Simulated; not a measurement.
Nudged elastic band run: Si₁₀CO₂₄

Input:

```yaml
crystal:
  lattice:
    - [-2.49855, 4.327616, 5.4574]
    - [4.9971, 0.0, 5.4574]
    - [4.9971, 8.655231, 0.0]
  atoms:
    - { symbol: C, position: [0.19475696, 0.16897232, 0.18297596] }
    - { symbol: Si, position: [0.58687431, 0.08025933, 0.97215249] }
    - { symbol: O, position: [1.04771326, 0.25091103, 0.12225757] }
    - { symbol: O, position: [0.37070827, 0.0884047, 0.08286691] }
    - { symbol: O, position: [0.12349566, 0.68154785, 0.04697118] }
    - { symbol: O, position: [0.15648444, 1.01495097, 0.30953189] }
    - { symbol: O, position: [0.23315157, 0.31700615, 0.22500654] }
    - { symbol: O, position: [0.70883542, 0.22979148, 0.01123097] }
    - { symbol: Si, position: [0.7212916, 0.25681986, 0.62848483] }
    - { symbol: Si, position: [0.15375023, 0.15799471, 0.66546346] }
    - { symbol: Si, position: [0.57508482, 0.07592667, 0.44980408] }
    - { symbol: O, position: [0.95567774, 0.22007063, 0.6094936] }
    - { symbol: O, position: [0.34625519, 0.07107635, 0.54736959] }
    - { symbol: O, position: [0.12574352, 0.72877338, 0.54248727] }
    - { symbol: O, position: [0.12440117, 0.98401821, 0.81856299] }
    - { symbol: O, position: [0.18393061, 0.34909005, 0.6942085] }
    - { symbol: O, position: [0.68896945, 0.1255257, 0.54256534] }
    - { symbol: Si, position: [0.24269028, 0.7768585, 0.36871872] }
    - { symbol: Si, position: [0.66974008, 0.65776251, 0.40888682] }
    - { symbol: Si, position: [0.1007185, 0.5492611, 0.21519346] }
    - { symbol: O, position: [0.48075725, 0.72078029, 0.3415685] }
    - { symbol: O, position: [0.86752638, 0.56554258, 0.29603694] }
    - { symbol: O, position: [0.57768427, 0.23629765, 0.29220605] }
    - { symbol: O, position: [0.6333706, 0.49073662, 0.56558192] }
    - { symbol: O, position: [0.6936976, 0.85156971, 0.4368823] }
    - { symbol: O, position: [0.19809341, 0.63897431, 0.29351744] }
    - { symbol: Si, position: [0.24038413, 0.75821006, 0.87823784] }
    - { symbol: Si, position: [0.66808023, 0.66526581, 0.91423894] }
    - { symbol: Si, position: [0.1067216, 0.57602104, 0.70426462] }
    - { symbol: O, position: [0.46805916, 0.76439286, 0.85868544] }
    - { symbol: O, position: [0.87329197, 0.617828, 0.79494249] }
    - { symbol: O, position: [0.59987787, 0.18984147, 0.80073563] }
    - { symbol: O, position: [0.59388637, 0.42968756, -0.01079465] }
    - { symbol: O, position: [0.68257568, 0.8367177, 0.98464007] }
    - { symbol: O, position: [0.2411163, 0.61395634, 0.7865686] }
basis:
  ecutwfc: 420.0
kpoints:
  mp_grid: { grid: [2, 2, 1] }
hamiltonian:
  xc: pbe
  dispersion: d3bj
  pseudopotentials: { kind: paw, paw: { folder: soft_1 } }
scf:
  occupations: { method: fermi_dirac, width: 0.02 }
  lower_state_search: "off"
neb:
  images: 5
  f_tol: 0.03
  initial_path: idpp
  max_iterations: 21
  optimiser: lbfgs
  final_atoms:
    - { symbol: C, position: [-0.27021821, 0.24748691, 0.13227459] }
    - { symbol: Si, position: [0.58903767, 0.03828207, 0.99837619] }
    - { symbol: O, position: [0.92076811, 0.21459777, 0.10931375] }
    - { symbol: O, position: [0.34613546, 0.02551259, 0.09384645] }
    - { symbol: O, position: [0.09434145, 0.72698796, 0.02901551] }
    - { symbol: O, position: [0.3176317, 0.98684581, 0.24805273] }
    - { symbol: O, position: [0.18541525, 0.35639832, 0.1793874] }
    - { symbol: O, position: [0.68720364, 0.09179884, 0.0991351] }
    - { symbol: Si, position: [0.72123606, 0.24792057, 0.65511617] }
    - { symbol: Si, position: [0.16566377, 0.18342476, 0.65333741] }
    - { symbol: Si, position: [0.57743841, 0.09840053, 0.44658894] }
    - { symbol: O, position: [0.95728146, 0.17454716, 0.63770555] }
    - { symbol: O, position: [0.33774941, 0.13612387, 0.5082527] }
    - { symbol: O, position: [0.10453724, 0.76883681, 0.51083005] }
    - { symbol: O, position: [0.20218927, 1.01750933, 0.80291325] }
    - { symbol: O, position: [0.17159265, 0.39494096, 0.66548069] }
    - { symbol: O, position: [0.66248043, 0.14830062, 0.55809122] }
    - { symbol: Si, position: [0.27293537, 0.75849376, 0.35510451] }
    - { symbol: Si, position: [0.67599632, 0.65268778, 0.43325191] }
    - { symbol: Si, position: [0.09125524, 0.57968775, 0.19459249] }
    - { symbol: O, position: [0.48432557, 0.64734023, 0.39051468] }
    - { symbol: O, position: [0.86854642, 0.60149285, 0.30284674] }
    - { symbol: O, position: [0.62637297, 0.2487777, 0.2804799] }
    - { symbol: O, position: [0.67635557, 0.48757605, 0.59142073] }
    - { symbol: O, position: [0.66468128, 0.86633206, 0.4512668] }
    - { symbol: O, position: [0.22349927, 0.65137121, 0.26167923] }
    - { symbol: Si, position: [0.24442833, 0.77870031, 0.86661774] }
    - { symbol: Si, position: [0.6720956, 0.64120497, 0.92364754] }
    - { symbol: Si, position: [0.08479271, 0.62056914, 0.67969519] }
    - { symbol: O, position: [0.47444709, 0.70760621, 0.86750071] }
    - { symbol: O, position: [0.857808, 0.63644091, 0.77854404] }
    - { symbol: O, position: [0.60210138, 0.18235456, 0.83158835] }
    - { symbol: O, position: [0.64721397, 0.43090083, 0.0452041] }
    - { symbol: O, position: [0.68292565, 0.80758644, 0.99439959] }
    - { symbol: O, position: [0.21306851, 0.67629599, 0.75726093] }
  order_check: false
```

Command:

```bash
$ dft run input.yaml --threads 2 --pin off --max-ram 5120MiB --backend cpu --events-out ev --progress --plain --runs-dir out
```

Output, in part (warnings, iteration lines):

```
NEB end point (image 0): max|allowed force component| = 1.600e-2 eV/Å (the criterion of neb.relax_end_points is 1.000e-2)
NEB end point (image 6): max|allowed force component| = 2.567e-2 eV/Å (the criterion of neb.relax_end_points is 1.000e-2)
NEB iter   1: max|band force component| = 5.605e0 eV/Å  barrier→ = 7.7830 eV  barrier← = 8.4697 eV  Δτ_max = 0.0996 Å  (190 SCF iters)
NEB iter   2: max|band force component| = 1.648e1 eV/Å  barrier→ = 7.9777 eV  barrier← = 8.6645 eV  Δτ_max = 0.2000 Å  (125 SCF iters)
NEB iter   3: max|band force component| = 9.691e0 eV/Å  barrier→ = 9.2890 eV  barrier← = 9.9757 eV  Δτ_max = 0.0645 Å  (113 SCF iters)
NEB iter   4: max|band force component| = 8.382e0 eV/Å  barrier→ = 7.9438 eV  barrier← = 8.6306 eV  Δτ_max = 0.2000 Å  (91 SCF iters)
NEB iter   5: max|band force component| = 6.228e1 eV/Å  barrier→ = 12.3326 eV  barrier← = 13.0193 eV  Δτ_max = 0.1647 Å  (116 SCF iters)
NEB iter   6: max|band force component| = 6.120e0 eV/Å  barrier→ = 7.3211 eV  barrier← = 8.0079 eV  Δτ_max = 0.0225 Å  (114 SCF iters)
NEB iter   7: max|band force component| = 3.929e0 eV/Å  barrier→ = 7.0371 eV  barrier← = 7.7239 eV  Δτ_max = 0.0986 Å  (94 SCF iters)
NEB iter   8: max|band force component| = 1.800e1 eV/Å  barrier→ = 7.4750 eV  barrier← = 8.1618 eV  Δτ_max = 0.2000 Å  (111 SCF iters)
NEB iter   9: max|band force component| = 9.946e0 eV/Å  barrier→ = 8.5854 eV  barrier← = 9.2721 eV  Δτ_max = 0.0618 Å  (102 SCF iters)
NEB iter  10: max|band force component| = 8.733e0 eV/Å  barrier→ = 7.3282 eV  barrier← = 8.0150 eV  Δτ_max = 0.2000 Å  (82 SCF iters)
NEB iter  11: max|band force component| = 6.098e1 eV/Å  barrier→ = 11.4214 eV  barrier← = 12.1081 eV  Δτ_max = 0.1675 Å  (99 SCF iters)
NEB iter  12: max|band force component| = 6.609e0 eV/Å  barrier→ = 6.7285 eV  barrier← = 7.4153 eV  Δτ_max = 0.0231 Å  (97 SCF iters)
NEB iter  13: max|band force component| = 4.354e0 eV/Å  barrier→ = 6.4257 eV  barrier← = 7.1125 eV  Δτ_max = 0.1035 Å  (79 SCF iters)
NEB iter  14: max|band force component| = 1.615e1 eV/Å  barrier→ = 6.6274 eV  barrier← = 7.3142 eV  Δτ_max = 0.2000 Å  (104 SCF iters)
NEB iter  15: max|band force component| = 1.015e1 eV/Å  barrier→ = 7.7359 eV  barrier← = 8.4227 eV  Δτ_max = 0.0671 Å  (101 SCF iters)
NEB iter  16: max|band force component| = 8.804e0 eV/Å  barrier→ = 6.4478 eV  barrier← = 7.1346 eV  Δτ_max = 0.2000 Å  (83 SCF iters)
NEB iter  17: max|band force component| = 5.740e1 eV/Å  barrier→ = 10.1730 eV  barrier← = 10.8598 eV  Δτ_max = 0.1652 Å  (101 SCF iters)
NEB iter  18: max|band force component| = 6.587e0 eV/Å  barrier→ = 5.8346 eV  barrier← = 6.5214 eV  Δτ_max = 0.0232 Å  (104 SCF iters)
NEB iter  19: max|band force component| = 4.298e0 eV/Å  barrier→ = 5.5855 eV  barrier← = 6.2722 eV  Δτ_max = 0.0955 Å  (78 SCF iters)
NEB iter  20: max|band force component| = 1.568e1 eV/Å  barrier→ = 5.7071 eV  barrier← = 6.3939 eV  Δτ_max = 0.2000 Å  (95 SCF iters)
NEB iter  21: max|band force component| = 1.019e1 eV/Å  barrier→ = 6.6613 eV  barrier← = 7.3481 eV  Δτ_max = 0.0683 Å  (86 SCF iters)
Error: NEB band did not converge after 21 iterations: max|band force component| = 1.02e1 eV/Å (threshold 3.0e-2); raise `neb.max_iterations` in a new run, which can start from the last band evaluated (`neb.initial_path`, with `crystal.atoms` and `neb.final_atoms` set to its first and last images), …
```

It did not converge within its limit. The band didn't meet its force threshold, so its energies are provisional: the largest band force was still 10.19 eV/Å, and over the last iterations the top moved between 5.59 and 6.66 eV. Limits of this set-up: coarse k mesh, no spin, though dangling bonds at a vacancy may carry it, a small cell, in which the defect meets its images.

Final band (atoms are numbered from 1 in the order of the input):

```csv
image,path coordinate (Å),energy (eV),C1–O4 (Å),C1–O6 (Å),C1–O7 (Å)
0,0.00,0.00,1.44,1.40,1.43
1,0.94,0.81,1.95,1.43,1.38
2,1.83,6.66,2.34,1.87,1.64
3,2.76,5.46,2.75,2.49,2.58
4,3.65,4.85,3.33,3.17,3.08
5,4.47,0.78,3.84,3.84,3.56
6,5.35,-0.69,3.87,3.77,3.74
```

The run took 16 min on 2 threads of Intel(R) Xeon(R) Platinum 8488C (Sapphire Rapids), on a shared host, peak memory 1.6 GiB.
